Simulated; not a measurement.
## InAs under changes of volume

One of the cells (28.529 Å³/atom); the others are scaled copies at fixed shape and fractional positions:

```
CELL_PARAMETERS angstrom
4.31140 0.00000 0.00000
-2.15570 3.73378 0.00000
0.00000 0.00000 7.08879
ATOMIC_POSITIONS crystal
In 0.33333 0.66667 0.00059
In 0.66667 0.33333 0.50059
As 0.33333 0.66667 0.37491
As 0.66667 0.33333 0.87491
```

Measurements of this composition are mostly on another form, of space group No. 216.

```yaml
Program: an electronic-structure code
Functional: RPBE
Dispersion: D4
Potentials_or_basis: built-in PAW
Cutoff: "420 eV (not typed: the program's choice for these potentials)"
k_mesh: 7 × 7 × 4
Occupations: fermi-dirac, width 0.05 eV
Spin: no spin polarisation
```

```csv
volume (Å³/atom),energy over the lowest point (meV/atom),pressure (GPa),largest force (eV/Å)
26.817,16.68,3.5,0.027
27.387,?,?,?
27.958,1.29,0.9,0.017
28.529,0.00,-0.2,0.012
29.099,2.43,-1.2,0.007
29.670,8.17,-2.0,0.002
30.240,16.85,-2.8,0.002
```

Question: What does the run at 27.387 Å³/atom give?

Answer: Energy over the lowest point 6.69 meV/atom; pressure 2.1 GPa; largest force 0.022 eV/Å.

Worked out: A Birch-Murnaghan fit of order 3 (a polynomial in V^(-2/3)) to the other rows has its minimum at 28.43 Å³/atom with B0 = V·E''(V) = 53 GPa and B' = 4.5 at fixed shape and positions, which overstates the stiffness. It gives 6.69 meV/atom at 27.387 Å³/atom, against the run's 6.69, and -dE/dV = 2.1 GPa, against 2.1.

Energies are extrapolated to zero smearing.

Cost: 7 timed runs behind this (RPBE+D4 single point; inputs of 4 atoms) took 12 to 17 s of wall time each (median 14 s), on 2 threads of Intel Xeon at 2.5 GHz (Skylake/Cascade Lake). Launch command: `dft run input.yaml --threads 2 --pin off --max-ram 5120MiB --backend cpu --events-out ev --progress --plain --runs-dir out`. The hosts were shared with other jobs. The program was a development build.
